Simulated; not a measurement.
**TiCo: other elements on the same sites**

The structure type of TiCo is kept and its elements are changed: Co → Rh; Ti → Hf. Wanted are volume, gap and formation energy of each.

Computed with an electronic-structure code (DFT PBEsol, scalar-relativistic, plane waves, PAW, unless a step's input says otherwise).

2 further runs of the same task are left out: 2 set aside as unsound or not needed.

**1. The structure to begin with**

The structure is cubic, space group Pm-3m (No. 221). The conventional cell has a = 2.939 Å, b = 2.939 Å, c = 2.939 Å, α = 90.00°, β = 90.00°, γ = 90.00°. Ti (site symmetry m-3m) has 8 Co at 2.54 Å as nearest neighbours. Co (site symmetry m-3m) has 8 Ti at 2.54 Å as nearest neighbours.

As a file:

```cif
data_structure
_symmetry_space_group_name_H-M 'P 1'
_symmetry_Int_Tables_number 1
_cell_length_a 2.9385
_cell_length_b 2.9385
_cell_length_c 2.9385
_cell_angle_alpha 90.000
_cell_angle_beta 90.000
_cell_angle_gamma 90.000
_cell_volume 25.37
loop_
_atom_site_label
_atom_site_type_symbol
_atom_site_fract_x
_atom_site_fract_y
_atom_site_fract_z
_atom_site_occupancy
Ti1 Ti 0.00000 0.00000 0.00000 1
Co1 Co 0.50000 0.50000 0.50000 1
```

It goes back to an entry of the Materials Project, which need not be the stable form.

This cell was relaxed beforehand with the same method: volume 12.69 Å³/atom, gap on the mesh none (metal), site moments up to 0.7 μB.

**2. The substitution Co → Rh**

The start of TiRh: fractional positions of relaxed TiCo, cell scaled by 1.038, a guess from tabulated radii.

**3. Quick check of gap, pressure and forces (TiRh)**

input.yaml reads:

```yaml
crystal:
  lattice:
    - [3.0499252248, 0.0, 0.0]
    - [0.0, 3.0499252248, 0.0]
    - [0.0, 0.0, 3.0499252248]
  atoms:
    - { symbol: Ti, position: [0.0, 0.0, 0.0] }
    - { symbol: Rh, position: [0.5, 0.5, 0.5] }
basis:
  ecutwfc: 420
kpoints:
  mp_grid: { grid: [6, 6, 6] }
hamiltonian:
  xc: pbesol
scf:
  occupations: { method: gaussian, width: 0.1 }
output:
  forces: true
  stress: true
  eigenvalues: true
```

Run with:

```bash
$ dft run input.yaml --threads 1 --pin off --max-ram 2560MiB --backend cpu --events-out ev --progress --plain --runs-dir out
```

Log (excerpt; [...] marks lines left out):

```text
[...]
SCF converged after 6 iterations
Free energy (F): -8814.088641 eV
[...]
E sigma→0 (E₀):  -8814.081477 eV
Entropy (-TS):   -0.014329 eV (-7.165 meV/atom)
Fermi energy:    19.552037 eV
[...]
--- Forces (eV/Å), atoms counted from 1 ---
  atom   1  Ti    -0.00000000     0.00000000    -0.00000000
  atom   2  Rh     0.00000000    -0.00000000    -0.00000000
[...]
--- Stress (GPa, compression-positive) ---
        4.891343       0.000000       0.000000
        0.000000       4.891343       0.000000
        0.000000       0.000000       4.891343
  P = ⅓ Tr σ = 4.8913 GPa (48.913 kbar)
--- Band table (eV; the first three rows and the last of 20) ---
  k-point 0: bands = ["-59.3363", "-37.6306", "-27.2267", "-27.2267", "-27.2267", "-13.8674", "-13.8674", "-13.8674", "11.8308", "14.0177", "14.0177", "17.1156", "17.1156", "17.1156", "20.4548", "20.4548", "22.2809", "22.2809", "22.2809"]
[...]
```

Run time: 1.1 s. Hardware: 1 thread of Arm Neoverse V1, shared host; peak memory 0.28 GiB.

The probe gives pressure 4.9 GPa, largest force 0.00 eV/Å, gap on this mesh none (metal). The gap decides the next run's mesh: 14×14×14 points.

**4. The relaxation (TiRh)**

Edit input.yaml of step 3 so:

```diff
@@ -11,3 +11,3 @@
 kpoints:
-  mp_grid: { grid: [6, 6, 6] }
+  mp_grid: { grid: [14, 14, 14] }
 hamiltonian:
@@ -20 +20,6 @@
   eigenvalues: true
+relax:
+  adjacent_minimum: "off"
+  f_tol: 0.01
+  max_steps: 60
+  cell: { stress_tol: 0.1 }
```

Run with:

```bash
$ dft run input.yaml --threads 1 --pin off --max-ram 2560MiB --backend cpu --events-out ev --progress --plain --runs-dir out
```

Log:

```text
Warning: RAYON_NUM_THREADS=1 ignored (pool sized by the plan → 1); use --threads N
Engine: dft, aarch64-unknown-linux-gnu
Pseudopotentials: kind: paw
Pseudopotential: Ti, paw, valence charge 12, recommended cutoff 420 eV (normal), Ti.paw
Pseudopotential: Rh, paw, valence charge 17, recommended cutoff 420 eV (normal), Rh.paw
Functional definition: PBEsol
  exchange = pbesol_x
  correlation = pbesol_c
Crystal: 2 atoms, lattice volume = 28.371 Å³
Basis set: ecut = 420 eV, 515 PW (Γ), exchange–correlation on 48×48×48 points (8 copies of the dense FFT grid, shifted against one another)
Bands: 19, of which v1, the nominal top of the filled ones, is band 15 counted from 1 (14 counted from 0)
Symmetry: 48 space group operations
Space group: Pm-3m (ITA 221), of the structure as read, at distance tolerance 3.0e-5 Å
k-points: 120 of 2744
Non-local potential: Ti, projectors of the file, l = 0: 3, l = 1: 2, l = 2: 3, l = 3: 1
Non-local potential: Rh, projectors of the file, l = 0: 3, l = 1: 2, l = 2: 2, l = 3: 1
PAW form: soft (Blöchl's): semilocal exchange-correlation on the pseudo side does not see the compensation charge
PAW frozen core: Ti, regenerated for the run's functional, and the local potential with it (the file was generated under x = pbe(κ = 0.804, μ = 0.2195149727645171), c = pbe(β = 0.06672455060314922))
PAW frozen core: Rh, regenerated for the run's functional, and the local potential with it (the file was generated under x = pbe(κ = 0.804, μ = 0.2195149727645171), c = pbe(β = 0.06672455060314922))
PAW one-centre angular grid: Ti, 590 points (default); XC on 64 Gauss nodes
PAW one-centre angular grid: Rh, 590 points (default); XC on 64 Gauss nodes
Initial density: superposition of atomic densities (neutral atoms: chi_scale 0, normalization atom), corrected by the library's trained network
Initial wavefunctions: pseudopotential atomic-orbital guess
Functional: x = pbesol(κ = 0.804, μ = 0.12345679012345678), c = pbesol(β = 0.046)
SCF iter   1: F=—  HF=-8814.100466 eV  |F-HF|=—  |Δ(HF+E_count)|=         —  Δρ=1.18e-2  dr2=4.63e-2  ethr=1.77e-3  ⟨swp⟩=4.2  Hψ=8861  notcnv=0
preconditioner: auto → none  [metal: Δε(μ)=0.010 eV  Ē_g=4.929 eV  σ=0.100 eV  W_gap=0.05  n_scr=6 (ndim 8)  ℏωp=25.1 eV  f_vac=0.000  D(μ)=2.87/eV (n_scr^D=32)  sad-step TF]
SCF iter   2: F=—  HF=-8814.094888 eV  |F-HF|=—  |Δ(HF+E_count)|=   5.58e-3  Δρ=6.36e-3  dr2=1.59e-2  ethr=1.60e-4  ⟨swp⟩=2.0  Hψ=3690  notcnv=0  defer=15
SCF iter   3: F=—  HF=-8814.092674 eV  |F-HF|=—  |Δ(HF+E_count)|=   2.21e-3  Δρ=1.11e-3  dr2=5.44e-4  ethr=5.49e-5  ⟨swp⟩=2.0  Hψ=2718  notcnv=0  defer=15
SCF iter   4: F=—  HF=-8814.092638 eV  |F-HF|=—  |Δ(HF+E_count)|=   3.66e-5  Δρ=1.36e-4  dr2=3.74e-6  ethr=1.87e-6  ⟨swp⟩=1.4  Hψ=2354  notcnv=0  defer=15
SCF iter   5: F=—  HF=-8814.092646 eV  |F-HF|=—  |Δ(HF+E_count)|=   8.14e-6  Δρ=1.05e-5  dr2=2.04e-8  ethr=1.29e-8  ⟨swp⟩=2.7  Hψ=3760  notcnv=0  defer=15
SCF iter   6: F=-8814.092646 eV  HF=-8814.092646 eV  |F-HF|=2.00e-11  |Δ(HF+E_count)|=   2.61e-9  Δρ=8.09e-7  dr2=4.89e-11  ethr=7.03e-11  ⟨swp⟩=2.1  Hψ=7328  notcnv=0
SCF 1 converged in 6 iterations: F = -8814.092646 eV  dr2 = 4.89e-11
relax step   1: F+E_penalty+E_count = -8814.09264604 eV  Δ(F+E_penalty+E_count) = +0.000e0 eV  max|allowed force component| = 1.630e-29 eV/Å  Δτ_max = 0.0000 Å  P = +4.434 GPa  Ω = 28.371 Å³  (6 SCF iters, dr2 threshold 1.00e-7 eV, accepted)
Crystal: 2 atoms, lattice volume = 29.339 Å³
Basis set: ecut = 420 eV, 587 PW (Γ), exchange–correlation on 48×48×48 points (8 copies of the dense FFT grid, shifted against one another)
Initial density: handed on by an earlier stage of this run
Initial wavefunctions: those handed on with the density
iter 1 solved again at ethr=2.86e-4 eV; its pass at ethr=3.10e-3 eV (dr2=8.30e-2 eV) is discarded
SCF iter   1: F=—  HF=-8814.105879 eV  |F-HF|=—  |Δ(HF+E_count)|=         —  Δρ=1.35e-2  dr2=8.83e-2  ethr=2.86e-4  ⟨swp⟩=1.0  Hψ=11873  notcnv=0
preconditioner: auto → none  [metal: Δε(μ)=0.009 eV  Ē_g=4.794 eV  σ=0.100 eV  W_gap=0.05  n_scr=6 (ndim 8)  ℏωp=24.7 eV  f_vac=0.000  D(μ)=2.68/eV (n_scr^D=26)]
SCF iter   2: F=—  HF=-8814.098380 eV  |F-HF|=—  |Δ(HF+E_count)|=   7.50e-3  Δρ=4.78e-3  dr2=1.16e-2  ethr=2.86e-4  ⟨swp⟩=1.0  Hψ=2283  notcnv=0
SCF iter   3: F=—  HF=-8814.097180 eV  |F-HF|=—  |Δ(HF+E_count)|=   1.20e-3  Δρ=1.30e-3  dr2=8.23e-4  ethr=4.00e-5  ⟨swp⟩=1.4  Hψ=2356  notcnv=0
SCF iter   4: F=—  HF=-8814.097114 eV  |F-HF|=—  |Δ(HF+E_count)|=   6.63e-5  Δρ=2.51e-4  dr2=4.71e-6  ethr=2.84e-6  ⟨swp⟩=1.4  Hψ=2380  notcnv=0
SCF iter   5: F=—  HF=-8814.097125 eV  |F-HF|=—  |Δ(HF+E_count)|=   1.17e-5  Δρ=3.11e-5  dr2=4.08e-7  ethr=1.62e-8  ⟨swp⟩=2.4  Hψ=3531  notcnv=0
SCF iter   6: F=-8814.097125 eV  HF=-8814.097125 eV  |F-HF|=5.09e-9  |Δ(HF+E_count)|=   4.31e-8  Δρ=3.95e-6  dr2=5.25e-9  ethr=6.90e-10  ⟨swp⟩=4.7  Hψ=8592  notcnv=0
SCF 2 converged in 6 iterations: F = -8814.097125 eV  dr2 = 5.25e-9
relax step   2: F+E_penalty+E_count = -8814.09712542 eV  Δ(F+E_penalty+E_count) = -4.479e-3 eV  max|allowed force component| = 1.344e-29 eV/Å  Δτ_max = 0.0000 Å  P = -2.633 GPa  Ω = 29.339 Å³  energy of the carried Pulay correction = -3.365e-4 eV  (6 SCF iters, dr2 threshold 2.00e-7 eV, accepted)
Crystal: 2 atoms, lattice volume = 28.971 Å³
iter 1 solved again at ethr=4.44e-5 eV; its pass at ethr=3.10e-3 eV (dr2=1.29e-2 eV) is discarded
SCF iter   1: F=—  HF=-8814.101604 eV  |F-HF|=—  |Δ(HF+E_count)|=         —  Δρ=5.09e-3  dr2=1.24e-2  ethr=4.44e-5  ⟨swp⟩=1.0  Hψ=10057  notcnv=0
preconditioner: auto → none  [metal: Δε(μ)=0.010 eV  Ē_g=4.776 eV  σ=0.100 eV  W_gap=0.06  n_scr=6 (ndim 8)  ℏωp=24.9 eV  f_vac=0.000  D(μ)=2.90/eV (n_scr^D=32)]
SCF iter   2: F=—  HF=-8814.100601 eV  |F-HF|=—  |Δ(HF+E_count)|=   1.00e-3  Δρ=1.88e-3  dr2=1.77e-3  ethr=4.27e-5  ⟨swp⟩=1.0  Hψ=2280  notcnv=0
SCF iter   3: F=—  HF=-8814.100420 eV  |F-HF|=—  |Δ(HF+E_count)|=   1.82e-4  Δρ=5.51e-4  dr2=1.44e-4  ethr=6.10e-6  ⟨swp⟩=1.4  Hψ=2348  notcnv=0
SCF iter   4: F=—  HF=-8814.100417 eV  |F-HF|=—  |Δ(HF+E_count)|=   2.41e-6  Δρ=1.00e-4  dr2=8.17e-7  ethr=4.97e-7  ⟨swp⟩=1.3  Hψ=2363  notcnv=0
iter 5 did not close the SCF: its close was put off for the readings that it lacked (scf_convergence_deferred on its scf_iter line)
SCF iter   5: F=-8814.100417 eV  HF=-8814.100417 eV  |F-HF|=5.37e-10  |Δ(HF+E_count)|=   1.46e-8  Δρ=4.06e-6  dr2=2.18e-9  ethr=2.82e-9  ⟨swp⟩=2.1  Hψ=3006  notcnv=0
SCF iter   6: F=-8814.100417 eV  HF=-8814.100417 eV  |F-HF|=2.55e-11  |Δ(HF+E_count)|=  4.17e-10  Δρ=7.16e-7  dr2=4.36e-11  ethr=7.53e-12  ⟨swp⟩=1.1  Hψ=6798  notcnv=0
SCF 3 converged in 6 iterations: F = -8814.100417 eV  dr2 = 4.36e-11
relax step   3: F+E_penalty+E_count = -8814.10041728 eV  Δ(F+E_penalty+E_count) = -3.292e-3 eV  max|allowed force component| = 5.483e-29 eV/Å  Δτ_max = 0.0000 Å  P = -0.091 GPa  Ω = 28.971 Å³  energy of the carried Pulay correction = -2.098e-4 eV  (6 SCF iters, dr2 threshold 2.00e-7 eV, accepted)
Initial wavefunctions: pseudopotential atomic-orbital guess (no wavefunctions were taken with the density)
iter 1 solved again at ethr=8.41e-9 eV; its pass at ethr=3.10e-3 eV (dr2=2.44e-6 eV) is discarded
SCF iter   1: F=—  HF=-8814.100612 eV  |F-HF|=—  |Δ(HF+E_count)|=         —  Δρ=3.72e-4  dr2=8.70e-7  ethr=8.41e-9  ⟨swp⟩=3.2  Hψ=16276  notcnv=0
preconditioner: auto → none  [metal: Δε(μ)=0.003 eV  Ē_g=4.802 eV  σ=0.100 eV  W_gap=0.02  n_scr=6 (ndim 8)  ℏωp=24.9 eV  f_vac=0.000  D(μ)=2.83/eV (n_scr^D=32)]
SCF iter   2: F=—  HF=-8814.100624 eV  |F-HF|=—  |Δ(HF+E_count)|=   1.26e-5  Δρ=1.86e-4  dr2=2.15e-7  ethr=3.00e-9  ⟨swp⟩=1.0  Hψ=2280  notcnv=0
SCF iter   3: F=—  HF=-8814.100625 eV  |F-HF|=—  |Δ(HF+E_count)|=   1.22e-6  Δρ=5.53e-6  dr2=6.94e-9  ethr=7.41e-10  ⟨swp⟩=1.0  Hψ=2280  notcnv=0
iter 4 did not close the SCF: its close was put off for the readings that it lacked (scf_convergence_deferred on its scf_iter line)
SCF iter   4: F=-8814.100625 eV  HF=-8814.100625 eV  |F-HF|=2.73e-11  |Δ(HF+E_count)|=   1.24e-9  Δρ=5.82e-7  dr2=4.68e-11  ethr=2.39e-11  ⟨swp⟩=2.1  Hψ=3188  notcnv=0
iter 5 did not close the SCF: its close was put off for the readings that it lacked (scf_convergence_deferred on its scf_iter line)
SCF iter   5: F=-8814.100625 eV  HF=-8814.100625 eV  |F-HF|=3.64e-12  |Δ(HF+E_count)|=  1.82e-12  Δρ=1.43e-7  dr2=6.98e-12  ethr=1.00e-12  ⟨swp⟩=1.0  Hψ=2280  notcnv=0
iter 6 did not close the SCF: its close was put off for the readings that it lacked (scf_convergence_deferred on its scf_iter line)
SCF iter   6: F=-8814.100625 eV  HF=-8814.100625 eV  |F-HF|=1.82e-12  |Δ(HF+E_count)|=    0.00e0  Δρ=1.14e-8  dr2=1.44e-14  ethr=1.00e-12  ⟨swp⟩=1.0  Hψ=2280  notcnv=0
iter 7 did not close the SCF: its close was put off for the readings that it lacked (scf_convergence_deferred on its scf_iter line)
SCF iter   7: F=-8814.100625 eV  HF=-8814.100625 eV  |F-HF|=3.64e-12  |Δ(HF+E_count)|=    0.00e0  Δρ=3.23e-9  dr2=2.30e-15  ethr=1.00e-12  ⟨swp⟩=1.0  Hψ=2280  notcnv=0
SCF iter   8: F=-8814.100625 eV  HF=-8814.100625 eV  |F-HF|=3.64e-12  |Δ(HF+E_count)|=    0.00e0  Δρ=2.71e-10  dr2=2.18e-17  ethr=1.00e-12  ⟨swp⟩=1.0  Hψ=5040  notcnv=0
SCF 4 converged in 8 iterations: F = -8814.100625 eV  dr2 = 2.18e-17
relax step   4: F+E_penalty+E_count = -8814.10062533 eV  Δ(F+E_penalty+E_count) = -2.081e-4 eV  max|allowed force component| = 1.170e-29 eV/Å  Δτ_max = 0.0000 Å  P = -0.091 GPa  Ω = 28.971 Å³  stress off target by 9.13e-2 GPa  SCF on the basis re-selected at this cell (its energy is not comparable with the rows above)  (8 SCF iters)
basis re-selected at this cell: Δ(F+E_penalty+E_count) = -2.081e-4 eV, ΔP = -0.001 GPa vs the last step (what re-selecting the basis moved, of the pressure what is left beyond the Pulay correction that the steps carried, after the strain that the cell walked since its last selection, with what the two solves' SCF thresholds leave and, on support functions, any second-order correction that the steps lacked; it is no measure of the basis error at this ecutwfc). This SCF's stress stands 9.13e-2 GPa from its target on what of the cell is left free (relax.cell.stress_tol is 1.00e-1 GPa) and its largest allowed force component is 1.17e-29 eV/Å (relax.f_tol is 1.00e-2 eV/Å): within both
SCF converged after 8 iterations
Free energy (F): -8814.100625 eV
Harris-Foulkes:  -8814.100625 eV  (|F-HF|=3.64e-12)
Internal energy: -8814.086479 eV  (E = F + TS)
E sigma→0 (E₀):  -8814.093552 eV
Entropy (-TS):   -0.014147 eV (-7.073 meV/atom)
Fermi energy:    19.192976 eV
--- Per-component energies (eV) ---
  E_band       = -242.692464
  E_kinetic    = 847.831176
  E_local      = -2418.660217  (includes V_loc(G=0)·N_el)
  E_nonlocal   = 365.036228
  E_hartree    = 903.214345
  E_xc         = -318.742636
  E_vxc        = -401.374028  (∫ρ·V_xc dr)
  E_paw        = -4546.158991  (= ΣΔE_a)
  E_vpaw       = -441.955252  (= ΣTr[D̂ρ^β])
  E_aug_tail   = 0.000939  (compensation charges beyond the density's cutoff)
  E_ewald      = -3647.022907
  E_core_change = 0.415584  (= ΣΔE_core)
  E_smearing   = -0.014147  (= −TS)
  E_closure    = -0.000000  (closes the sum)
  Σ components = -8814.100625   (vs F -8814.100625, Δ=0.00e0)
--- Forces (eV/Å), atoms counted from 1 ---
  atom   1  Ti     0.00000000    -0.00000000     0.00000000
  atom   2  Rh     0.00000000    -0.00000000    -0.00000000
  max |Σ_I F_I| component: 2.71e-29 eV/Å
--- Stress (GPa, compression-positive) ---
       -0.091320      -0.000000      -0.000000
       -0.000000      -0.091320      -0.000000
       -0.000000      -0.000000      -0.091320
  P = ⅓ Tr σ = -0.0913 GPa (-0.913 kbar)
--- Band table (eV; the first three rows and the last of 120) ---
  k-point 0: bands = ["-59.7502", "-38.1070", "-27.6414", "-27.6414", "-27.6414", "-14.3489", "-14.3489", "-14.3489", "11.4400", "13.6979", "13.6979", "16.7041", "16.7041", "16.7041", "19.9719", "19.9719", "21.7486", "21.7486", "21.7486"]
  k-point 1: bands = ["-59.7498", "-38.1062", "-27.6459", "-27.6408", "-27.6408", "-14.3612", "-14.3487", "-14.3487", "11.5438", "13.7438", "13.7691", "16.6865", "16.6865", "16.7319", "19.8888", "20.0022", "21.5792", "21.5792", "21.7037"]
  k-point 2: bands = ["-59.7489", "-38.1038", "-27.6584", "-27.6392", "-27.6392", "-14.3957", "-14.3480", "-14.3480", "11.8472", "13.8787", "13.9731", "16.6387", "16.6387", "16.8124", "19.6504", "20.0838", "21.1592", "21.1592", "21.5755"]
  k-point 119: bands = ["-59.7303", "-38.0419", "-27.7203", "-27.7203", "-27.7203", "-14.5443", "-14.5443", "-14.5443", "14.9660", "14.9660", "14.9660", "17.2433", "17.2433", "17.2433", "18.3665", "18.3665", "21.6946", "21.6946", "27.5371"]
--- Relaxed structure (3 steps of the walk, 3 accepted, 1 SCFs on fresh bases) ---
  F+E_penalty+E_count = -8814.10062533 eV   max|allowed force component| = 1.170e-29 eV/Å   (the final SCF, on the basis selected at the relaxed cell)
  cell:  # Å, volume = 28.9708 Å³
    - [3.0712858790650865, 6.580260643323056e-34, 4.493836536903551e-34]
    - [1.7654357823549666e-34, 3.0712858790650865, 0.0]
    - [4.493836536903551e-34, 0.0, 3.0712858790650865]
  atoms:
    - { symbol: Ti, position: [2.104893073797095e-35, -4.2755640561487794e-36, -1.3155581711258764e-36] }
    - { symbol: Rh, position: [0.49999999999999994, 0.49999999999999994, 0.49999999999999994] }
```

Run time: 16 s. Hardware: 1 thread of Arm Neoverse V1, shared host; peak memory 0.36 GiB.

The steps of the relaxation:

```csv
step,energy from step 1 (eV/cell),largest force component (eV/Å),pressure (GPa),volume (Å³)
1,0.0000,0.0000,4.43,28.37
2,-0.0045,0.0000,-2.63,29.34
3,-0.0078,0.0000,-0.09,28.97
4,-0.0080,0.0000,-0.09,28.97
```

Step 1 is the start. Step 4 repeats the geometry before it on a plane-wave basis chosen anew for that cell, so its energy need not be comparable with the rows above.

|  | before | after | change |
| --- | --- | --- | --- |
| a (Å) | 3.050 | 3.071 | +0.7 % |
| b (Å) | 3.050 | 3.071 | +0.7 % |
| c (Å) | 3.050 | 3.071 | +0.7 % |
| volume (Å³/atom) | 14.19 | 14.49 | +2.1 % |
| shortest distance (Å) | 2.641 | 2.660 | +0.7 % |
| space group (0.01 Å) | Pm-3m | Pm-3m | same |

Forces and stress were held to the start's 48 operations: a distortion of lower symmetry was not tested.

**5. The substitution Ti → Hf**

The start of HfCo: fractional positions of relaxed TiCo, cell scaled by 1.036, a guess from tabulated radii. Atoms that may carry a moment start with parallel spins.

**6. Probe: one point at the start (HfCo)**

input.yaml reads:

```yaml
crystal:
  lattice:
    - [3.0429916051, 0.0, 0.0]
    - [0.0, 3.0429916051, 0.0]
    - [0.0, 0.0, 3.0429916051]
  atoms:
    - { symbol: Hf, position: [0.0, 0.0, 0.0] }
    - { symbol: Co, position: [0.5, 0.5, 0.5], spin: 3.0 }
basis:
  ecutwfc: 420
kpoints:
  mp_grid: { grid: [6, 6, 6] }
hamiltonian:
  xc: pbesol
scf:
  occupations: { method: gaussian, width: 0.1 }
  lower_state_search: "off"
output:
  forces: true
  stress: true
  eigenvalues: true
  populations: true
magnetization:
  spin_polarized: true
```

Run with:

```bash
$ dft run input.yaml --threads 1 --pin off --max-ram 2560MiB --backend cpu --events-out ev --progress --plain --runs-dir out
```

Log (excerpt; [...] marks lines left out):

```text
Warning: RAYON_NUM_THREADS=1 ignored (pool sized by the plan → 1); use --threads N
[...]
[... 1 set-up line as earlier in the session ...]
Pseudopotential: Hf, paw, valence charge 26, recommended cutoff 420 eV (normal), Hf.paw
Pseudopotential: Co, paw, valence charge 17, recommended cutoff 420 eV (normal), Co.paw
[... 1 set-up line as earlier in the session ...]
[...]
Crystal: 2 atoms, lattice volume = 28.177 Å³
Basis set: ecut = 420 eV, 515 PW (Γ), exchange–correlation on 48×48×48 points (8 copies of the dense FFT grid, shifted against one another)
Bands: 28, of which v1, the nominal top of the filled ones, is band 22 counted from 1 (21 counted from 0)
[... 2 set-up lines as earlier in the session ...]
Magnetic group: BNS 221.92 (UNI 1594), of the structure as read, at distance tolerance 3.0e-5 Å
k-points: 20 of 216
[...]
Starting moments: Σ|m| = 3 μB on 1 of 2 sites
[...]
WARN: the starting moments were not kept: the SCF closed with an absolute magnetisation of 5.3e-6 μB, where they sum to 3 μB in size (1 site). That is at most 0.1 of that sum. Measured as dr2_m measures the in/out step, that magnetisation stands 7.4e-12 eV from none, at or under the [...]
SCF converged after 18 iterations
Magnetization: -0.0000 μB (21.5000 up, 21.5000 down)
Absolute magnetization: 0.0000 μB (∫|ρ↑−ρ↓|, with the PAW one-centre terms)
Spin contamination: 0.0000 ħ² per cell (⟨S²⟩ above its minimum at these occupations)
Per-site moments (μB) at R_I (Å): [(-1.856511251680782e-6, 1.0870645638267462), (1.4883779360360095e-6, 1.0870645638267462)]
Free energy (F): -20691.736146 eV
[...]
E sigma→0 (E₀):  -20691.733010 eV
Entropy (-TS):   -0.006272 eV (-3.136 meV/atom)
Fermi energy:    23.193655 eV
[...]
--- Forces (eV/Å), atoms counted from 1 ---
  atom   1  Hf    -0.00000000     0.00000000    -0.00000000
  atom   2  Co     0.00000000    -0.00000000     0.00000000
[...]
--- Stress (GPa, compression-positive) ---
       14.033092       0.000000       0.000000
        0.000000      14.033092       0.000000
        0.000000       0.000000      14.033092
  P = ⅓ Tr σ = 14.0331 GPa (140.331 kbar)
--- Band table (eV; the first three rows and the last of 40) ---
[...]
--- Löwdin populations: 2 sites ---
  site symbol       q [e]    m [muB]
     0     Hf     26.0260    -0.0000
     1     Co     16.7299     0.0000
  spilling = 0.005676 (of n_electrons = 43.000000)
```

Run time: 4.4 s. Hardware: 1 thread of Arm Neoverse V1, shared host; peak memory 0.31 GiB.

By site:

```
atom  Löwdin electrons
 Hf1             26.03
 Co2             16.73
```

The Löwdin counts miss 0.24 of the 43 electrons, which the atomic orbitals do not span, so they are no charges.

From the probe: pressure 14.0 GPa, largest force 0.00 eV/Å, gap on this mesh none (metal). With stress or forces this large, a rough relaxation on a coarse mesh goes ahead of the careful one.

[end of part 1 of 2]
